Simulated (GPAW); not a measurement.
Write an ASE script for GPAW 26.7.0 that does the following.

```yaml
Task: relaxation of cell and atoms
Functional: PBEsol
Potentials_or_basis: PAW data sets generated in the run's folder for this functional
Cutoff: 600 eV
Basis: pw
k_mesh: 5 × 5 × 5
Occupations: fermi-dirac, width 0.05 eV
Spin: no spin polarisation
Maxiter: 150
Optimizer: BFGS
Fmax: 0.02 eV/Å
Max_steps: 60
Convergence: density=1e-05 forces=0.0001
```

The structure of TiSi2 lies in POSCAR:

```
TiSi2
1.0
    0.0000000000      4.1175163063      4.2628978354
    2.3895119538      0.0000000000      4.2628978354
    2.3895119538      4.1175163063      0.0000000000
Ti Si
2 4
Direct
    0.7500000000      0.7500000000      0.7500000000
    0.5000000000      0.5000000000      0.5000000000
    0.4125656100      0.0874343900      0.4125656100
    0.0874343900      0.4125656100      0.0874343900
    0.1625656100      0.8374343900      0.1625656100
    0.8374343900      0.1625656100      0.8374343900
```

The cell is a database's computed one.

The input as run:

run.py

```python
from ase.filters import FrechetCellFilter
from ase.io import read, write
from ase.optimize import BFGS
from gpaw import GPAW, PW, setup_paths

setup_paths.insert(0, '.')

atoms = read('POSCAR')

calc = GPAW(mode=PW(600),
            xc='PBEsol',
            kpts={'size': (5, 5, 5), 'gamma': True},
            occupations={'name': 'fermi-dirac', 'width': 0.05},
            nbands=38,
            convergence={'density': 1e-05, 'forces': 0.0001},
            maxiter=150,
            txt='gpaw.txt')
atoms.calc = calc
opt = BFGS(FrechetCellFilter(atoms), trajectory='relax.traj', logfile='-')
done = opt.run(fmax=0.02, steps=60)
calc.write('gs.gpw')
write('result.traj', atoms)
print('Converged:', done)
print('Cell:', atoms.cell.cellpar().round(4))
print('Volume:', round(atoms.get_volume(), 4))
print(atoms.get_scaled_positions().round(5))
```

Potentials or basis: PAW data sets generated in the run's folder for this functional, pw.

Command:

```bash
$ gpaw-setup -f PBEsol Si Ti
$ OMP_NUM_THREADS=1 python run.py
```

Results of the run:

```
Relaxed volume                         : 13.82 Å³/atom
Relaxed cell                           : a = 5.911 Å, b = 4.889 Å, c = 4.726 Å, α = 75.86°, β = 53.32°, γ = 50.83°
Space group after relaxing (to 0.05 Å) : Fddd (No. 70)
Energy gained by relaxing              : 1.0 meV/atom
Ionic steps                            : 5
Pressure after relaxing                : 0.0 GPa
Largest force after relaxing           : 0.004 eV/Å
Band gap on the k mesh                 : none (metal or under the smearing width)
```

Caveat: the real-space grid changes only in steps as the cell moves.

It took 8.4 min on 1 thread of Arm Neoverse V1, with other jobs on the host, peak memory 0.36 GiB.
